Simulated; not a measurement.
**SnO₂: a line through an energy map**

Aim: follow the energy of SnO₂ (R-3m, No. 166; 6 atoms in the cell) along one coordinate, amplitude of mode 5 (172 cm⁻¹), with the other held at amplitude of mode 1 (44i cm⁻¹) = −0.086 Å.

Program: an electronic-structure code. Level of theory: DFT LDA+D3(BJ), scalar-relativistic, plane waves, PAW. These are calculated values, not measurements.

7 further runs of the same task are left out: 7 set aside as unsound or not needed. Runs told in other sessions of the task aren't counted.

## 1. The system as given

The structure is trigonal, space group R-3m (No. 166). The conventional cell has a = 3.216 Å, b = 3.216 Å, c = 11.515 Å, α = 90.00°, β = 90.00°, γ = 120.00°. Sn (site symmetry -3m) is surrounded by 6 O at 2.08 Å. O (site symmetry 3m) has 3 Sn at 2.08 Å in its first shell of neighbours.

As a file:

```
Sn O
1.0
     1.60794    0.92835    3.83848
    -1.60794    0.92835    3.83848
     0.00000   -1.85669    3.83848
Sn O
1 2
Direct
  0.50000 0.50000 0.50000
  0.24827 0.24827 0.24827
  0.75173 0.75173 0.75173
```

It goes back to an entry of the Materials Project, which need not be the stable form.

It is the result of an earlier relaxation at this level (volume 11.46 Å³/atom; gap on the mesh: 1.42 eV).

## 2. Plan of the line

The energy is mapped over two normal modes frozen in (zone-centre modes of the cell shown, which folds in the wave vector (0, 1/2, 1/2) of the primitive cell).

The axes are (1) amplitude of mode 1 (44i cm⁻¹), largest displacement: 11 values from −0.431 Å; (2) amplitude of mode 5 (172 cm⁻¹), largest displacement: 11 values from −0.181 Å.

Nothing else is relaxed (the cell and all other modes fixed). Energies count from the relaxed high-symmetry cell. Points are written as (first, second).

The modes come from a phonon run on the reference cell, made beforehand.

Displacement patterns for an amplitude of 1 (Å):

| atom | x1 | y1 | z1 | x2 | y2 | z2 |
| --- | --- | --- | --- | --- | --- | --- |
| Sn1 | 0.033 | 0.019 | 0.999 | -0.500 | 0.866 | 0.000 |
| Sn2 | -0.033 | -0.019 | -0.999 | 0.500 | -0.866 | 0.000 |
| O3 | 0.563 | 0.325 | -0.486 | 0.233 | -0.404 | 0.000 |
| O4 | -0.563 | -0.325 | 0.486 | -0.233 | 0.404 | 0.000 |
| O5 | 0.563 | 0.325 | -0.486 | 0.233 | -0.404 | 0.000 |
| O6 | -0.563 | -0.325 | 0.486 | -0.233 | 0.404 | 0.000 |

## 3. The run at (−0.086 Å, −0.181 Å)

Contents of input.yaml:

```yaml
crystal:
  lattice:
    - [-1.6079433576, 2.7850395911, 0.0]
    - [1.6079433576, 0.9283465304, 3.8384761035]
    - [3.2158867152, 1.8566930607, -3.8384761035]
  atoms:
    - { symbol: Sn, position: [-0.0562830771, 0.9844545039, 0.5068952831] }
    - { symbol: Sn, position: [0.5562830771, 0.5155454961, -0.0068952831] }
    - { symbol: O, position: [0.0262572939, 0.4937402281, 0.7380368312] }
    - { symbol: O, position: [0.4737427061, 0.9993230415, 0.265431534] }
    - { symbol: O, position: [0.0262572939, 0.5006769585, 0.234568466] }
    - { symbol: O, position: [0.4737427061, 0.0062597719, 0.7619631688] }
basis:
  ecutwfc: 520.0
kpoints:
  mp_grid: { grid: [8, 8, 6] }
hamiltonian:
  xc: lda
  pseudopotentials: { kind: paw, paw: { folder: soft_1 } }
  dispersion: d3bj
scf:
  occupations: { method: gaussian, width: 0.05 }
output:
  forces: true
  stress: true
  eigenvalues: true
```

Command:

```bash
dft run input.yaml --threads 2 --pin off --max-ram 4096MiB --backend cpu --events-out ev --progress --plain --runs-dir out
```

Output (excerpt; [...] marks lines left out):

```text
Warning: <dir> the record states the generating functional pbe (its physics header spells it `PBE`), which answers neither for hamiltonian.xc's functional nor for the lda family's — results may be inconsistent (PPs are generated against a specific XC)
[...]
Warning: the engine holds no damping parameters fitted to this dispersion correction and functional, so the run takes those fitted to pbe (hamiltonian.dispersion, under Limitations)
Warning: RAYON_NUM_THREADS=2 ignored (pool sized by the plan → 2); use --threads N
[...]
Pseudopotentials: kind: paw
Pseudopotential: Sn, paw, valence charge 14, recommended cutoff 420 eV (normal), <dir>
Pseudopotential: O, paw, valence charge 6, recommended cutoff 420 eV (normal), <dir>
Functional definition: SPW92
[...]
Crystal: 6 atoms, lattice volume = 68.758 Å³
Basis set: ecut = 520 eV, 1835 PW (Γ)
Bands: 32, of which v1, the nominal top of the filled ones, is band 26 counted from 1 (25 counted from 0)
Symmetry: 2 space group operations
Space group: P-1 (ITA 2), of the structure as read, at distance tolerance 4.1e-5 Å
k-points: 196 of 384
[...]
SCF iter   1: F=—  HF=-13981.052083 eV  |F-HF|=—  |Δ(HF+E_count)|=         —  Δρ=6.56e-2  dr2=2.36e0  ethr=3.10e-3  ⟨swp⟩=6.4  Hψ=28743  notcnv=0  defer=21
[...]
SCF iter   8: F=-13980.324241 eV  HF=-13980.324241 eV  |F-HF|=3.46e-11  |Δ(HF+E_count)|=   2.08e-9  Δρ=1.88e-6  dr2=2.41e-9  ethr=1.92e-10  ⟨swp⟩=10.1  Hψ=28206  notcnv=0
[...]
SCF converged after 8 iterations
Free energy (F): -13980.324241 eV
[...]
E sigma→0 (E₀):  -13980.324241 eV
Fermi energy:    10.615977 eV
[...]
--- Forces (eV/Å), atoms counted from 1 ---
  atom   1  Sn    -1.18818809     2.01276912    -0.09471614
  atom   2  Sn     1.18818809    -2.01276912     0.09471614
  atom   3  O     -0.11486181    -0.25733609     0.09097760
  atom   4  O     -0.25594595    -0.02019283     0.12384751
  atom   5  O      0.25594595     0.02019283    -0.12384751
  atom   6  O      0.11486181     0.25733609    -0.09097760
[...]
--- Stress (GPa, compression-positive) ---
        0.977917       1.014602      -1.686477
        1.014602       1.043095      -1.301144
       -1.686477      -1.301143       0.869286
  P = ⅓ Tr σ = 0.9634 GPa (9.634 kbar)
--- Band table (eV; the first three rows and the last of 196) ---
[...]
```

It took 30 s on 2 threads of Arm Neoverse N1, shared host; peak memory 0.62 GiB.

Energy on the map's scale: 0.440 eV.

## 4. The run at (−0.086 Å, −0.145 Å)

Contents of input.yaml:

```yaml
crystal:
  lattice:
    - [-1.6079433576, 2.7850395911, 0.0]
    - [1.6079433576, 0.9283465304, 3.8384761035]
    - [3.2158867152, 1.8566930607, -3.8384761035]
  atoms:
    - { symbol: Sn, position: [-0.0450264617, 0.9844545039, 0.5068952831] }
    - { symbol: Sn, position: [0.5450264617, 0.5155454961, -0.0068952831] }
    - { symbol: O, position: [0.0210058351, 0.4937402281, 0.7380368312] }
    - { symbol: O, position: [0.4789941649, 0.9993230415, 0.265431534] }
    - { symbol: O, position: [0.0210058351, 0.5006769585, 0.234568466] }
    - { symbol: O, position: [0.4789941649, 0.0062597719, 0.7619631688] }
basis:
  ecutwfc: 520.0
kpoints:
  mp_grid: { grid: [8, 8, 6] }
hamiltonian:
  xc: lda
  pseudopotentials: { kind: paw, paw: { folder: soft_1 } }
  dispersion: d3bj
scf:
  occupations: { method: gaussian, width: 0.05 }
output:
  forces: true
  stress: true
  eigenvalues: true
  write_density: true
  write_potential: true
  elf: true
  volumetric_format: npy
```

Command:

```bash
dft run input.yaml --threads 2 --pin off --max-ram 4096MiB --backend cpu --events-out ev --progress --plain --runs-dir out
```

Output:

```text
[... 36 lines left out ...]
SCF 1 converged in 8 iterations: F = -13980.485028 eV  dr2 = 2.29e-9
SCF converged after 8 iterations
Free energy (F): -13980.485028 eV
Harris-Foulkes:  -13980.485028 eV  (|F-HF|=6.18e-11)
Internal energy: -13980.485028 eV  (E = F + TS)
E sigma→0 (E₀):  -13980.485028 eV
Fermi energy:    10.623105 eV
--- Per-component energies (eV) ---
  E_band       = -91.807257
  E_kinetic    = 1018.007248
  E_local      = -3060.339444  (includes V_loc(G=0)·N_el)
  E_nonlocal   = 518.390584
  E_hartree    = 1398.325671
  E_xc         = -531.568761
  E_vxc        = -525.105252  (∫ρ·V_xc dr)
  E_paw        = -9065.873187  (= ΣΔE_a)
  E_vpaw       = -839.411672  (= ΣTr[D̂ρ^β])
  E_aug_tail   = 0.001016  (compensation charges beyond the density's cutoff)
  E_ewald      = -4257.279555
  E_disp       = -1.386068  (pairwise vdW)
  E_core_change = 1.237468  (= ΣΔE_core)
  E_smearing   = -0.000000  (= −TS)
  E_closure    = 0.000000  (closes the sum)
  Σ components = -13980.485028   (vs F -13980.485028, Δ=0.00e0)
--- Forces (eV/Å), atoms counted from 1 ---
  atom   1  Sn    -0.95061315     1.60788666    -0.08432292
  atom   2  Sn     0.95061315    -1.60788666     0.08432292
  atom   3  O     -0.05909251    -0.19254502     0.05253718
  atom   4  O     -0.17577439     0.00615566     0.06877907
  atom   5  O      0.17577439    -0.00615566    -0.06877907
  atom   6  O      0.05909251     0.19254502    -0.05253718
  max |Σ_I F_I| component: 6.94e-18 eV/Å
--- Stress (GPa, compression-positive) ---
        0.457036       0.686767      -1.157745
        0.686767       0.650630      -0.923624
       -1.157745      -0.923623       0.208988
  P = ⅓ Tr σ = 0.4389 GPa (4.389 kbar)
--- Band table (eV; the first three rows and the last of 196) ---
  k-point 0: bands = ["-11.0646", "-10.5219", "-10.2234", "-10.2176", "-10.1216", "-10.0996", "-9.9706", "-9.9546", "-9.9162", "-9.8689", "-8.8765", "-7.3899", "-6.0134", "-5.1021", "2.2921", "4.2976", "5.3760", "5.8703", "8.1321", "8.1885", "8.2117", "8.2425", "8.9711", "9.2898", "9.7820", "10.0132", "11.2330", "14.2947", "15.1204", "16.6658", "19.5859", "20.1612"]
  k-point 1: bands = ["-11.0219", "-10.4850", "-10.3007", "-10.2093", "-10.1150", "-10.0824", "-9.9820", "-9.9643", "-9.9219", "-9.8745", "-8.8153", "-7.5407", "-5.9414", "-5.1473", "2.5959", "4.4520", "5.4243", "5.9432", "7.5636", "7.7430", "8.0983", "8.4862", "8.7707", "9.2409", "9.7437", "9.9689", "11.8636", "14.3716", "15.4139", "16.4850", "19.3706", "20.1620"]
  k-point 2: bands = ["-10.9001", "-10.5224", "-10.3375", "-10.1930", "-10.1020", "-10.0653", "-10.0250", "-9.9733", "-9.9409", "-9.8924", "-8.6294", "-7.8974", "-5.7560", "-5.2862", "3.4226", "4.8637", "5.3463", "6.1902", "6.4083", "7.2133", "7.8360", "8.3203", "8.7243", "9.1236", "9.7238", "9.9571", "12.9297", "14.3841", "15.9999", "16.2168", "18.6880", "19.7732"]
  k-point 195: bands = ["-10.9229", "-10.8644", "-10.4929", "-10.3674", "-10.0493", "-10.0374", "-10.0149", "-9.9658", "-9.8814", "-9.8604", "-6.9020", "-6.7384", "-5.6462", "-5.5318", "2.3294", "2.6783", "4.3587", "4.6332", "6.3017", "6.5512", "7.3500", "7.4006", "9.1637", "9.2865", "9.5296", "9.5941", "15.3305", "15.5240", "18.3014", "18.5005", "19.4441", "19.6023"]
```

Run time: 40 s. Hardware: 2 threads of Arm Neoverse N1, shared host; peak memory 0.61 GiB.

Density in a lattice plane of the grid's cell (edges 3.22 and 5.34 Å, at 0.006 of the third edge), which holds Sn and O.

Values in e/Å³, 12 rows by 8 columns:
```
 0.03  0.05  0.17  0.48  0.66  0.37  0.13  0.04
 0.06  0.14  0.63  2.81  4.47  1.84  0.38  0.10
 0.17  0.26  1.07  5.01  7.72  3.22  0.65  0.22
 0.95  0.52  0.72  1.89  2.71  1.45  0.67  0.84
 7.16  2.68  0.52  0.43  0.49  0.52  1.70  6.10
11.08  4.32  0.57  0.26  0.26  0.42  2.69  9.49
 4.80  1.76  0.55  0.70  0.85  0.70  1.20  4.06
 0.44  0.40  0.89  3.12  4.70  2.17  0.68  0.46
 0.12  0.22  1.01  4.92  7.69  3.14  0.59  0.17
 0.05  0.10  0.43  1.64  2.52  1.13  0.27  0.08
 0.02  0.04  0.11  0.25  0.33  0.21  0.08  0.03
 0.02  0.03  0.05  0.10  0.12  0.09  0.05  0.02
```
Columns run along the first of these edges and rows up along the second, over one cell in 8 and 12 even steps from the bottom left corner. Atoms in the plane (fractional): Sn at (0.95, 0.51), O at (0.48, 0.27), O at (0.48, 0.76).

ELF in the same plane.

Values, 12 rows by 8 columns:
```
0.01 0.08 0.39 0.67 0.73 0.60 0.27 0.04
0.04 0.24 0.72 0.80 0.75 0.80 0.57 0.13
0.12 0.28 0.77 0.67 0.38 0.75 0.61 0.19
0.21 0.21 0.54 0.81 0.78 0.76 0.33 0.21
0.02 0.13 0.22 0.39 0.44 0.29 0.17 0.03
0.00 0.07 0.19 0.14 0.14 0.18 0.12 0.00
0.06 0.17 0.28 0.60 0.65 0.45 0.21 0.08
0.21 0.21 0.68 0.78 0.68 0.79 0.44 0.20
0.09 0.29 0.77 0.68 0.42 0.75 0.63 0.18
0.03 0.18 0.64 0.82 0.82 0.78 0.49 0.10
0.01 0.04 0.20 0.40 0.47 0.35 0.14 0.03
0.01 0.01 0.03 0.05 0.06 0.05 0.03 0.01
```
Columns run along the first of these edges and rows up along the second, over one cell in 8 and 12 even steps from the bottom left corner. Atoms in the plane (fractional): Sn at (0.95, 0.51), O at (0.48, 0.27), O at (0.48, 0.76).

Both are smooth fields of the valence electrons: close to the nuclei they are not physical.

Outside the cores ELF peaks at 0.88 in the shell around O, 0.6 Å from O.

Energy on the map's scale: 0.279 eV.

## 5. Changing settings: ecutwfc 200 eV, spin_polarized true

Changes to input.yaml since step 4:

```diff
@@ -13,3 +13,3 @@
 basis:
-  ecutwfc: 520.0
+  ecutwfc: "200 eV"
 kpoints:
@@ -24,7 +24,5 @@
   forces: true
+  eigenvalues: true
   stress: true
-  eigenvalues: true
-  write_density: true
-  write_potential: true
-  elf: true
-  volumetric_format: npy
+magnetization:
+  spin_polarized: true
```

Command:

```bash
dft run input.yaml --threads 2 --pin off --max-ram 4096MiB --backend cpu --events-out ev --progress --plain --runs-dir out
```

Output:

```text
Warning: basis.ecutwfc = 200 eV is below the records' recommended 420 eV, and the density's cutoff is lower with it unless basis.ecutrho_ratio is high enough to keep the records' density cutoff: compare with a run at a higher cutoff
Warning: <dir> the record states the generating functional pbe (its physics header spells it `PBE`), which answers neither for hamiltonian.xc's functional nor for the lda family's — results may be inconsistent (PPs are generated against a specific XC)
Warning: <dir> the record states the generating functional pbe (its physics header spells it `PBE`), which answers neither for hamiltonian.xc's functional nor for the lda family's — results may be inconsistent (PPs are generated against a specific XC)
Warning: the engine holds no damping parameters fitted to this dispersion correction and functional, so the run takes those fitted to pbe (hamiltonian.dispersion, under Limitations)
Warning: RAYON_NUM_THREADS=2 ignored (pool sized by the plan → 2); use --threads N
Engine: dft, aarch64-unknown-linux-gnu
[... 4 set-up lines as earlier in the session ...]
  exchange = slater_x
  correlation = pw_c
Crystal: 6 atoms, lattice volume = 68.758 Å³
Basis set: ecut = 200 eV, 443 PW (Γ)
Bands: 32, of which v1, the nominal top of the filled ones, is band 26 counted from 1 (25 counted from 0)
[... 2 set-up lines as earlier in the session ...]
k-points: 196 of 384
Non-local potential: Sn, projectors of the file, l = 0: 2, l = 1: 2, l = 2: 2, l = 3: 1
Non-local potential: O, projectors of the file, l = 0: 2, l = 1: 2, l = 2: 1
PAW form: soft (Blöchl's): semilocal exchange-correlation on the pseudo side does not see the compensation charge
PAW frozen core: Sn, regenerated for the run's functional, and the local potential with it (the file was generated under x = pbe(κ = 0.804, μ = 0.2195149727645171), c = pbe(β = 0.06672455060314922))
PAW frozen core: O, regenerated for the run's functional, and the local potential with it (the file was generated under x = pbe(κ = 0.804, μ = 0.2195149727645171), c = pbe(β = 0.06672455060314922))
PAW one-centre angular grid: Sn, 590 points (default); XC on 64 Gauss nodes
PAW one-centre angular grid: O, 110 points (default); XC on 64 Gauss nodes
Initial density: superposition of atomic densities (chi_scale 0.1, normalization cell, long waves kept (reshape's long-wave potential 0.02 eV rms))
Initial wavefunctions: pseudopotential atomic-orbital guess
Functional: x = slater, c = lda
SCF iter   1: F=—  HF=-13952.938149 eV  |F-HF|=—  |Δ(HF+E_count)|=         —  Δρ=6.93e-2 (↑6.93e-2 ↓6.93e-2)  dr2=4.05e0  dr2_m=0.00e0  M=0.000 μB ∫|m|=0.000 μB  β_m=0.30  ethr=3.10e-3  ⟨swp⟩=6.1  Hψ=26105  notcnv=0  defer=1
preconditioner: auto → Resta (q_TF=auto, 2.604 Å⁻¹)  ε∞=3.7  [insulator: Δε(μ)=0.311 eV  Ē_g=19.640 eV  σ=0.050 eV  W_gap=1.00  n_scr=26 (ndim 8)  ℏωp=32.3 eV  f_vac=0.003  D(μ)=0.00/eV (n_scr^D=0)  ε∞_Penn≈3.7]
spin=Collinear: Resta preconditioning applied to the charge; magnetization (m = ρ↑ − ρ↓) channel mixes plain (no charge-response kernel on spin).
SCF iter   2: F=—  HF=-13951.680991 eV  |F-HF|=—  |Δ(HF+E_count)|=    1.26e0  Δρ=4.44e-2 (↑4.44e-2 ↓4.44e-2)  dr2=1.62e0  dr2_m=0.00e0  M=0.000 μB ∫|m|=0.000 μB  β_m=0.54  ethr=3.10e-3  ⟨swp⟩=2.5  Hψ=10730  notcnv=0  defer=344
SCF iter   3: F=—  HF=-13950.548088 eV  |F-HF|=—  |Δ(HF+E_count)|=    1.13e0  Δρ=1.11e-2 (↑9.99e-3 ↓1.11e-2)  dr2=1.28e-1  dr2_m=1.28e-2  M=0.255 μB ∫|m|=0.255 μB  ethr=3.10e-3  ⟨swp⟩=2.0  Hψ=8515  notcnv=0  defer=344
Mixer restart at iter 3: flushing history
SCF iter   4: F=—  HF=-13950.837879 eV  |F-HF|=—  |Δ(HF+E_count)|=         —  Δρ=1.07e-2 (↑1.07e-2 ↓1.07e-2)  dr2=1.38e-1  dr2_m=1.05e-2  M=0.000 μB ∫|m|=0.028 μB  β_m=0.54  ethr=2.46e-4  ⟨swp⟩=3.3  Hψ=22194  notcnv=0  defer=686
Mixer restart at iter 4: flushing history
SCF iter   5: F=—  HF=-13950.803973 eV  |F-HF|=—  |Δ(HF+E_count)|=         —  Δρ=5.20e-3 (↑5.20e-3 ↓5.20e-3)  dr2=4.42e-2  dr2_m=0.00e0  M=0.000 μB ∫|m|=0.000 μB  β_m=0.54  ethr=2.46e-4  ⟨swp⟩=5.7  Hψ=16284  notcnv=0  defer=341
SCF iter   6: F=—  HF=-13950.792456 eV  |F-HF|=—  |Δ(HF+E_count)|=   1.15e-2  Δρ=2.80e-3 (↑2.80e-3 ↓2.80e-3)  dr2=1.47e-2  dr2_m=0.00e0  M=0.000 μB ∫|m|=0.000 μB  β_m=0.77  ethr=8.49e-5  ⟨swp⟩=1.0  Hψ=7840  notcnv=0  defer=341
SCF iter   7: F=—  HF=-13950.787613 eV  |F-HF|=—  |Δ(HF+E_count)|=   4.84e-3  Δρ=2.62e-4 (↑2.62e-4 ↓2.62e-4)  dr2=1.86e-4  dr2_m=0.00e0  M=0.000 μB ∫|m|=0.000 μB  β_m=0.89  ethr=2.82e-5  ⟨swp⟩=2.2  Hψ=8322  notcnv=0  defer=341
SCF iter   8: F=—  HF=-13950.787673 eV  |F-HF|=—  |Δ(HF+E_count)|=   5.99e-5  Δρ=1.01e-4 (↑1.01e-4 ↓1.01e-4)  dr2=2.54e-5  dr2_m=0.00e0  M=0.000 μB ∫|m|=0.000 μB  β_m=0.77  ethr=3.57e-7  ⟨swp⟩=2.4  Hψ=8652  notcnv=0  defer=341
SCF iter   9: F=—  HF=-13950.787669 eV  |F-HF|=—  |Δ(HF+E_count)|=   4.24e-6  Δρ=3.41e-5 (↑3.41e-5 ↓3.41e-5)  dr2=2.84e-6  dr2_m=0.00e0  M=0.000 μB ∫|m|=0.000 μB  β_m=0.75  ethr=4.89e-8  ⟨swp⟩=2.0  Hψ=8750  notcnv=0  defer=341
SCF iter  10: F=—  HF=-13950.787669 eV  |F-HF|=—  |Δ(HF+E_count)|=   9.71e-8  Δρ=8.92e-6 (↑8.92e-6 ↓8.92e-6)  dr2=1.95e-7  dr2_m=0.00e0  M=0.000 μB ∫|m|=0.000 μB  β_m=0.87  ethr=5.46e-9  ⟨swp⟩=2.2  Hψ=7590  notcnv=0  defer=341
SCF iter  11: F=-13950.787669 eV  HF=-13950.787669 eV  |F-HF|=9.95e-9  |Δ(HF+E_count)|=   9.38e-8  Δρ=3.05e-6 (↑3.05e-6 ↓3.05e-6)  dr2=2.01e-8  dr2_m=0.00e0  M=0.000 μB ∫|m|=0.000 μB  ethr=1.92e-10  ⟨swp⟩=8.2  Hψ=23222  notcnv=0
SCF 1 converged in 11 iterations: F = -13950.787669 eV  dr2 = 2.01e-8
SCF converged after 11 iterations
Magnetization: 0.0000 μB (26.0000 up, 26.0000 down)
Absolute magnetization: 0.0000 μB (∫|ρ↑−ρ↓|)
Spin contamination: 0.0000 ħ² per cell (⟨S²⟩ above its minimum at these occupations)
Per-site moments (μB) at R_I (Å): [(0.0, 0.8318164790770896), (0.0, 0.8318164790770896), (0.0, 0.8373015600882197), (0.0, 0.8318164790770896), (0.0, 0.8318164790770896), (0.0, 0.8373015600882194)]
Free energy (F): -13950.787669 eV
Harris-Foulkes:  -13950.787669 eV  (|F-HF|=9.95e-9)
Internal energy: -13950.787669 eV  (E = F + TS)
E sigma→0 (E₀):  -13950.787669 eV
Fermi energy:    10.665155 eV
--- Per-component energies (eV) ---
  E_band       = -113.929659
  E_kinetic    = 1106.874078
  E_local      = -3009.948467  (includes V_loc(G=0)·N_el)
  E_nonlocal   = 440.678541
  E_hartree    = 1358.968927
  E_xc         = -555.458749
  E_vxc        = -555.794808  (∫ρ·V_xc dr)
  E_paw        = -9034.516615  (= ΣΔE_a)
  E_vpaw       = -813.717504  (= ΣTr[D̂ρ^β])
  E_aug_tail   = 0.042770  (compensation charges beyond the density's cutoff)
  E_ewald      = -4257.279555
  E_disp       = -1.386068  (pairwise vdW)
  E_core_change = 1.237468  (= ΣΔE_core)
  E_smearing   = -0.000000  (= −TS)
  E_closure    = 0.000000  (closes the sum)
  Σ components = -13950.787669   (vs F -13950.787669, Δ=0.00e0)
--- Forces (eV/Å), atoms counted from 1 ---
  atom   1  Sn    -1.17957206     2.25287108    -0.23177367
  atom   2  Sn     1.17957206    -2.25287108     0.23177367
  atom   3  O     -0.60800673     0.49243273     1.52570204
  atom   4  O      0.34306685    -0.68461537     1.38205696
  atom   5  O     -0.34306685     0.68461537    -1.38205696
  atom   6  O      0.60800673    -0.49243273    -1.52570204
  max |Σ_I F_I| component: 2.22e-16 eV/Å
--- Stress (GPa, compression-positive) ---
       24.166176       0.238736      -1.667509
        0.238736      19.740700      -1.853765
       -1.667509      -1.853765      20.546012
  P = ⅓ Tr σ = 21.4843 GPa (214.843 kbar)
--- Band table (eV; the first three rows and the last of 392) ---
  k-point 0 ↑: bands = ["-11.8819", "-11.2620", "-11.0966", "-11.0551", "-10.9398", "-10.9089", "-10.7463", "-10.7371", "-10.7242", "-10.6988", "-9.6494", "-8.3182", "-7.0820", "-6.2008", "2.1035", "4.2302", "5.2764", "5.9071", "7.9002", "8.0424", "8.4154", "8.5112", "9.2504", "9.6012", "10.0463", "10.4993", "10.8310", "14.1757", "15.2249", "16.5915", "19.7297", "20.4009"]
  k-point 1 ↑: bands = ["-11.8172", "-11.2230", "-11.1693", "-11.0314", "-10.9225", "-10.9020", "-10.7762", "-10.7408", "-10.6917", "-10.6816", "-9.5894", "-8.4421", "-7.0052", "-6.2358", "2.4815", "4.4791", "5.3319", "5.9782", "7.5841", "7.7271", "8.0593", "8.7118", "8.8498", "9.5481", "10.0794", "10.3724", "11.6183", "14.3308", "15.5340", "16.4109", "19.5783", "20.3905"]
  k-point 2 ↑: bands = ["-11.6840", "-11.2978", "-11.1317", "-11.0277", "-10.9145", "-10.8453", "-10.8251", "-10.7485", "-10.6731", "-10.6459", "-9.4245", "-8.7655", "-6.8262", "-6.3586", "3.2441", "4.9545", "5.1967", "6.2754", "6.4962", "7.2170", "7.9830", "8.5389", "9.0762", "9.3124", "10.1023", "10.3676", "12.7386", "14.2647", "16.0779", "16.2805", "18.9082", "20.2374"]
  k-point 195 ↓: bands = ["-11.7023", "-11.6035", "-11.2404", "-11.1176", "-10.8582", "-10.7956", "-10.7530", "-10.6637", "-10.6432", "-10.6070", "-7.8625", "-7.6803", "-6.6467", "-6.5262", "2.2270", "2.6492", "4.3978", "4.6360", "6.4567", "6.6795", "7.5462", "7.6404", "9.4741", "9.6648", "9.9812", "10.0545", "15.3916", "15.5452", "18.4366", "18.8137", "19.7512", "19.9079"]
```

Run time: 11 s. Hardware: 2 threads of Arm Neoverse N1, shared host; peak memory 0.42 GiB.

| run | ending | energy change | pressure (GPa) | gap (eV) | force (eV/Å) | cycles | time |
| --- | --- | --- | --- | --- | --- | --- | --- |
| step 4 | converged | 0 | 0.4 | 1.22 | 1.87 | 8 | 40 s |
| variant | converged | +4.95 eV/atom | 21.5 | 0.33 | 2.55 | 11 | 11 s |

Changing the cutoff and spin polarisation moves the energy by +4.95 eV/atom, and the pressure goes from 0.4 to 21.5 GPa, the gap on the mesh goes from 1.22 to 0.33 eV and the largest force goes from 1.87 to 2.55 eV/Å. The moments died out, so spin adds nothing to this shift. The log warns that the cutoff is under what these potentials recommend, so the shift holds truncation error.

(Continued in part 2 of 2.)
